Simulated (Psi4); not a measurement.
**HI (hydrogen iodide) at PBEh-3c/def2-mSVP (density fitting, core potential)**

Aim: the energy change on altering one bond length of HI (hydrogen iodide) at PBEh-3c/def2-mSVP (density fitting, core potential), from 2 runs. 

The results are computed with Psi4 1.11.

5 further runs of the same task are left out: 3 that didn't finish, 2 set aside as unsound or not needed.

**Measured values to compare with.**

NIST CCCBDB quotes, for the gas: dipole moment 0.45 D.

How close the calculation comes is told below.

**1. The structure to begin with**

HI has 2 atoms, charge 0, and is taken as a singlet. SMILES: `I`. The shape is that of a PBE0-D4/def2-TZVP optimisation.

Bond lengths: I1–H2 1.610 Å.

**2. Energy and one-electron properties at PBEh-3c/def2-mSVP (density fitting, core potential)**

Contents of hi.inp:

```
memory 1600 mb

molecule {
  0 1
  I
  H 1 R2

  R2 = 1.609958
  units angstrom
  no_reorient
  no_com
}

set scf_type df

e, wfn = energy("pbeh-3c", return_wfn=True)
oeprop(wfn, "QUADRUPOLE", "DIPOLE", "MULLIKEN_CHARGES")
print_variables()
```

Run with:

```sh
$ psi4 -n 1 hi.inp hi.out
```

hi.out:

```text
[...]
    !!!  WARNING: ECP capability is in beta. Please check occupations closely.  !!!
[...]
  Running in c2v symmetry.
[...]
  Nuclear repulsion =    8.217251795854303
[...]
  Multiplicity = 1
[...]
  Nalpha       = 13
  Nbeta        = 13
[...]
    Number of basis functions: 28
[...]
   @DF-RKS iter   1:  -298.22419222460030   -3.09065e+00   2.55112e-02 ADIIS/DIIS
[...]
   @DF-RKS iter   7:  -298.33246134863413   -3.78463e-10   1.56051e-07 DIIS
[...]
    Orbital Energies [Eh]
    ---------------------
    Doubly Occupied:
       1A1    -7.106081     2A1    -5.088965     1B2    -5.073339
       1B1    -5.073339     3A1    -2.044311     2B2    -2.037893
       2B1    -2.037893     4A1    -2.024178     1A2    -2.024178
       5A1    -0.789668     6A1    -0.462269     3B1    -0.322047
       3B2    -0.322047
[...]
  @DF-RKS Final Energy:  -298.33246134863413
   => Energetics <=
    Nuclear Repulsion Energy =              8.2172517958543025
    One-Electron Energy =                -534.8319833022817420
    Two-Electron Energy =                 241.8659385775382020
    DFT Exchange-Correlation Energy =     -13.5893084494104475
    Empirical Dispersion Energy =           0.0056400296655882
    VV10 Nonlocal Energy =                  0.0000000000000000
    Total Energy =                       -298.3324613486341264
[...]
 Multipole Moments:
 ------------------------------------------------------------------------------------
     Multipole            Electronic (a.u.)      Nuclear  (a.u.)        Total (a.u.)
 ------------------------------------------------------------------------------------
 L = 1.  Multiply by 2.5417464519 to convert [e a0] to [Debye]
 Dipole X            :          0.0000000            0.0000000            0.0000000
 Dipole Y            :          0.0000000            0.0000000            0.0000000
 Dipole Z            :         -2.1527477            2.4191335            0.2663858
 Magnitude           :                                                    0.2663858
 L = 2.  Multiply by 1.3450342976 to convert [e a0^2] to [Debye ang]
 Quadrupole XX       :        -21.2744574            0.0000000          -21.2744574
 Quadrupole XY       :          0.0000000            0.0000000            0.0000000
[...]
  Mulliken Charges: (a.u.)
   Center  Symbol    Alpha    Beta     Spin     Total
       1     I    12.57359 12.57359  0.00000 -0.14717
       2     H     0.42641  0.42641  0.00000  0.14717
   Total alpha = 13.00000, Total beta = 13.00000, Total charge =  0.00000
  Variable Map:
  ----------------------------------------------------------------------------
  "CURRENT ENERGY"                      =>    -298.332461348634
  "CURRENT REFERENCE ENERGY"            =>    -298.332461348634
  "DD SOLVATION ENERGY"                 =>       0.000000000000
  "DFT FUNCTIONAL TOTAL ENERGY"         =>    -298.338101378300
[...]
```

Run time: 4.2 s. Hardware: 1 thread of AMD EPYC 7B13 (Zen 3), shared host; peak memory 0.23 GiB.

Atomic charges (e):

```csv
atom,Mulliken
I1,-0.147
H2,+0.147
```

**3. The distorted shape**

Contents of hi.xyz:

```xyz
2
HI
I     -1.641336     0.589911    -0.830868
H      0.683900    -0.245800     0.346200
```

Contents of job.py:

```python
import psi4

psi4.set_memory('1600 MB')
psi4.set_num_threads(1)
psi4.set_output_file('hi.out', False)

with open('hi.xyz') as f:
    atoms = ''.join(f.readlines()[2:])
mol = psi4.geometry('0 1\n' + atoms + 'no_reorient\nno_com')

psi4.set_options(dict(scf_type='df'))

e, wfn = psi4.energy("pbeh-3c", molecule=mol, return_wfn=True)
psi4.oeprop(wfn, "QUADRUPOLE", "DIPOLE", "MULLIKEN_CHARGES", title="PBEH-3C")
print('E =', round(e, 9))
```

Run with:

```sh
$ python job.py
```

hi.out:

```text
[...]
    !!!  WARNING: ECP capability is in beta. Please check occupations closely.  !!!
[...]
  Running in c1 symmetry.
[...]
  Nuclear repulsion =    4.833727135106045
[...]
  Multiplicity = 1
[...]
  Nalpha       = 13
  Nbeta        = 13
[...]
    Number of basis functions: 28
[...]
   @DF-RKS iter   1:  -297.88593426413559   -2.93042e+00   1.98486e-02 DIIS/ADIIS
[...]
   @DF-RKS iter   8:  -298.21311765711874   -1.04436e-07   7.86611e-07 DIIS
[...]
    Orbital Energies [Eh]
    ---------------------
    Doubly Occupied:
       1A     -7.112642     2A     -5.097013     3A     -5.078556
       4A     -5.078556     5A     -2.049551     6A     -2.044284
       7A     -2.044284     8A     -2.028198     9A     -2.028198
      10A     -0.752428    11A     -0.355833    12A     -0.317269
      13A     -0.317269
[...]
  @DF-RKS Final Energy:  -298.21311765711874
   => Energetics <=
    Nuclear Repulsion Energy =              4.8337271351060451
    One-Electron Energy =                -528.0807214214861460
    Two-Electron Energy =                 238.5377010572510414
    DFT Exchange-Correlation Energy =     -13.5049783729210837
    Empirical Dispersion Energy =           0.0011539449314088
    VV10 Nonlocal Energy =                  0.0000000000000000
    Total Energy =                       -298.2131176571186870
[...]
 Multipole Moments:
 ------------------------------------------------------------------------------------
     Multipole            Electronic (a.u.)      Nuclear  (a.u.)        Total (a.u.)
 ------------------------------------------------------------------------------------
 L = 1.  Multiply by 2.5417464519 to convert [e a0] to [Debye]
 Dipole X            :         76.6306218          -76.2495043            0.3811175
 Dipole Y            :        -27.5417307           27.4047610           -0.1369697
 Dipole Z            :         38.7915188          -38.5986010            0.1929178
 Magnitude           :                                                    0.4485850
 L = 2.  Multiply by 1.3450342976 to convert [e a0^2] to [Debye ang]
 Quadrupole XX       :       -261.6710001          242.1800314          -19.4909687
 Quadrupole XY       :         86.2405802          -87.0416935           -0.8011134
[...]
  Mulliken Charges: (a.u.)
   Center  Symbol    Alpha    Beta     Spin     Total
       1     I    12.56658 12.56658  0.00000 -0.13316
       2     H     0.43342  0.43342  0.00000  0.13316
   Total alpha = 13.00000, Total beta = 13.00000, Total charge =  0.00000
```

Standard output:

```text
E = -298.213117657
```

Wall time 4.2 s (1 thread of AMD EPYC 7B13 (Zen 3), shared host); peak memory 0.23 GiB.

Atomic charges (e):

```csv
atom,Mulliken
I1,-0.133
H2,+0.133
```

**4. What came out**

Level: PBEh-3c/def2-mSVP (density fitting, core potential).

```
                                                         quantity          value
                                        first shape: total energy  -298.33246 Eh
                                       first shape: dipole moment         0.68 D
                                         first shape: HOMO energy       -8.76 eV
                                         first shape: LUMO energy        0.05 eV
                                       first shape: HOMO–LUMO gap        8.81 eV
                                    distorted shape: total energy  -298.21312 Eh
                                   distorted shape: dipole moment         1.14 D
                                     distorted shape: HOMO energy       -8.63 eV
                                     distorted shape: LUMO energy       -4.80 eV
                                   distorted shape: HOMO–LUMO gap        3.83 eV
energy change with the I1–H2 bond stretched from 1.610 to 2.737 Å       3.248 eV
```

What this shows: One bond (distorted shape) is far stretched, which a spin-restricted single reference describes badly; a broken-symmetry solution may lie lower. With the I1–H2 bond stretched from 1.610 to 2.737 Å the energy rises by 3.25 eV (313 kJ/mol). The first shape isn't relaxed at this level, so the change isn't measured from a minimum. A restricted reference can't describe the breaking bond well at this length. The measured dipole moment is 0.45 D (NIST CCCBDB); the computed value is 0.23 D (50 %) too high.
